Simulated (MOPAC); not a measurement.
# C6H12O (ethyl isopropyl ketone): MNDOD

We compute a structure relaxation of C6H12O (ethyl isopropyl ketone). 

The calculation is run with MOPAC 23.2.5.

**Experimental background.**

From CRC Handbook of Chemistry and Physics, for the gas at 298.15 K: heat of formation -68.4 kcal/mol.

How close the calculation comes is told below.

## 1. The system as given

C6H12O has 19 atoms, charge 0, and is taken as a singlet. SMILES: `CCC(=O)C(C)C`. All atoms were displaced at random from a relaxed shape. The run starts from this shape.

Some bond lengths: C1–C2 1.521 Å, C2–C3 1.518 Å, C3–O4 1.190 Å, C3–C5 1.505 Å, C5–C6 1.550 Å, C5–C7 1.524 Å, C1–H8 1.102 Å, C1–H9 1.083 Å, C1–H10 1.100 Å, C2–H11 1.071 Å, C2–H12 1.114 Å, C5–H13 1.087 Å, C6–H14 1.104 Å, C6–H15 1.112 Å, C6–H16 1.078 Å, C7–H17 1.093 Å. Some angles: C1–C2–C3 108.9°, C2–C3–O4 121.0°, C2–C3–C5 115.3°, O4–C3–C5 123.7°, C3–C5–C6 107.6°, C3–C5–C7 110.2°, C6–C5–C7 109.7°, C1–C2–H11 110.1°, C1–C2–H12 108.7°, C3–C2–H11 108.5°.

## 2. A structure relaxation at MNDOD

c6h12o.mop

```
MNDOD EF DISP GNORM=0.05 PRECISE CYCLES=300 GRADIENTS AUX(PRECISION=6) THREADS=1
C6H12O charge 0

C      2.009468 +1    -0.951638 +1     1.021215 +1
C      1.322064 +1    -1.134975 +1    -0.323201 +1
C     -0.157157 +1    -0.833161 +1    -0.163419 +1
O     -0.957219 +1    -1.710460 +1    -0.089423 +1
C     -0.514181 +1     0.628181 +1    -0.126705 +1
C     -1.022092 +1     1.022360 +1    -1.536697 +1
C     -1.610371 +1     0.877072 +1     0.901753 +1
H      1.565953 +1    -1.629772 +1     1.767815 +1
H      3.062407 +1    -1.191768 +1     0.942495 +1
H      1.905373 +1     0.076259 +1     1.399860 +1
H      1.429160 +1    -2.146974 +1    -0.656910 +1
H      1.773285 +1    -0.426361 +1    -1.054198 +1
H      0.349516 +1     1.242169 +1     0.116625 +1
H     -0.240293 +1     0.842867 +1    -2.295090 +1
H     -1.909160 +1     0.400988 +1    -1.788744 +1
H     -1.308972 +1     2.061251 +1    -1.571503 +1
H     -1.252760 +1     0.677504 +1     1.915397 +1
H     -2.461120 +1     0.222747 +1     0.710848 +1
H     -1.966415 +1     1.928230 +1     0.867242 +1
```

Started as:

```bash
$ mopac c6h12o.mop
```

c6h12o.out:

```text
MOPAC v23.2.5
MNDOD CALCULATION RESULTS
[...]
 *  GNORM      - EXIT WHEN GRADIENT NORM DROPS BELOW 0.050
[...]
           Empirical Formula: C6 H12 O  =    19 atoms
      MOLECULAR POINT GROUP   :   C1
[...]
 CYCLE:     1 TIME:   0.016 TIME LEFT:  2.00D  GRAD.:   168.669 HEAT: -50.60920
[...]
 CYCLE:   104 TIME:   0.008 TIME LEFT:  2.00D  GRAD.:     0.031 HEAT: -61.46863
[...]
     SCF FIELD WAS ACHIEVED
[...]
                              SUM =        -61.46863 KCAL/MOL = FINAL HEAT OF FORMATION
          TOTAL ENERGY            =      -1260.56943 EV
          ELECTRONIC ENERGY       =      -5452.16648 EV
          CORE-CORE REPULSION     =       4191.59705 EV
          COSMO AREA              =        155.77 SQUARE ANGSTROMS
          COSMO VOLUME            =        153.61 CUBIC ANGSTROMS
          GRADIENT NORM           =          0.03109          =       0.00713 PER ATOM
          IONIZATION POTENTIAL    =         10.557773 EV
          HOMO LUMO ENERGIES (EV) =        -10.558  0.747
          NO. OF FILLED LEVELS    =         21
          MOLECULAR WEIGHT        =        100.1602         POINT GROUP:  C1
[...]
              NET ATOMIC CHARGES AND DIPOLE CONTRIBUTIONS
  ATOM NO.   TYPE          CHARGE      No. of ELECS.   s-Pop       p-Pop
    1          C           0.034095        3.9659     1.21930     2.74660
    2          C          -0.049083        4.0491     1.22225     2.82683
    3          C           0.225865        3.7741     1.25478     2.51935
    4          O          -0.287113        6.2871     1.88543     4.40169
    5          C          -0.091165        4.0912     1.22432     2.86684
    6          C           0.044340        3.9557     1.22077     2.73489
    7          C           0.045739        3.9543     1.22054     2.73372
    8          H           0.007502        0.9925     0.99250
    9          H           0.000141        0.9999     0.99986
   10          H          -0.003638        1.0036     1.00364
   11          H           0.030474        0.9695     0.96953
   12          H           0.016636        0.9834     0.98336
[...]
 DIPOLE           X         Y         Z       TOTAL
 POINT-CHG.     1.047     1.456     0.005     1.793
 HYBRID         0.384     0.384    -0.075     0.549
 SUM            1.432     1.840    -0.070     2.332
[...]
 * JOB ENDED NORMALLY *
[...]
```

Run time: 0.78 s. Hardware: 1 thread of Arm Neoverse N1, shared host.

Steps, from the record of the run:

```tsv
step	energy from the first frame kept (eV)	largest force (eV/Å)
0	0.0000	4.8870
5	-0.3303	1.0970
10	-0.4149	0.3931
15	-0.4403	0.4058
20	-0.4483	0.1963
25	-0.4543	0.0820
30	-0.4579	0.0816
35	-0.4614	0.0514
40	-0.4652	0.0383
45	-0.4663	0.0187
50	-0.4668	0.0199
55	-0.4688	0.0505
60	-0.4705	0.0362
65	-0.4706	0.0080
70	-0.4707	0.0050
75	-0.4707	0.0062
80	-0.4708	0.0088
85	-0.4709	0.0012
90	-0.4709	0.0038
95	-0.4709	0.0034
100	-0.4709	0.0013
103	-0.4709	0.0005
```

After the run. Some bond lengths: C1–C2 1.531 Å, C2–C3 1.538 Å, C3–O4 1.226 Å, C3–C5 1.548 Å, C5–C6 1.542 Å, C5–C7 1.542 Å, C1–H8 1.108 Å, C1–H9 1.109 Å, C1–H10 1.109 Å, C2–H11 1.115 Å, C2–H12 1.113 Å, C5–H13 1.120 Å, C6–H14 1.109 Å, C6–H15 1.108 Å, C6–H16 1.109 Å, C7–H17 1.109 Å. Some angles: C1–C2–C3 114.2°, C2–C3–O4 120.3°, C2–C3–C5 118.2°, O4–C3–C5 121.4°, C3–C5–C6 111.2°, C3–C5–C7 112.5°, C6–C5–C7 112.9°, C1–C2–H11 108.9°, C1–C2–H12 109.2°, C3–C2–H11 109.0°.

## 3. Summary of results

At MNDOD:

```
               quantity           value
total energy at the end    -46.32507 Eh
          dipole moment          2.33 D
            HOMO energy       -10.56 eV
            LUMO energy         0.75 eV
          HOMO–LUMO gap        11.30 eV
      heat of formation  -61.5 kcal/mol
```

**Reading.** At the final geometry: Some bond lengths: C1–C2 1.531 Å, C2–C3 1.538 Å, C3–O4 1.226 Å, C3–C5 1.548 Å, C5–C6 1.542 Å, C5–C7 1.542 Å, C1–H8 1.108 Å, C1–H9 1.109 Å, C1–H10 1.109 Å, C2–H11 1.115 Å, C2–H12 1.113 Å, C5–H13 1.120 Å, C6–H14 1.109 Å, C6–H15 1.108 Å, C6–H16 1.109 Å, C7–H17 1.109 Å. Some angles: C1–C2–C3 114.2°, C2–C3–O4 120.3°, C2–C3–C5 118.2°, O4–C3–C5 121.4°, C3–C5–C6 111.2°, C3–C5–C7 112.5°, C6–C5–C7 112.9°, C1–C2–H11 108.9°, C1–C2–H12 109.2°, C3–C2–H11 109.0°. The optimisation took 103 steps and changed the energy by -0.471 eV. The measured heat of formation at 298 K is -68.4 kcal/mol (CRC Handbook of Chemistry and Physics); the method is off by +6.9 kcal/mol.
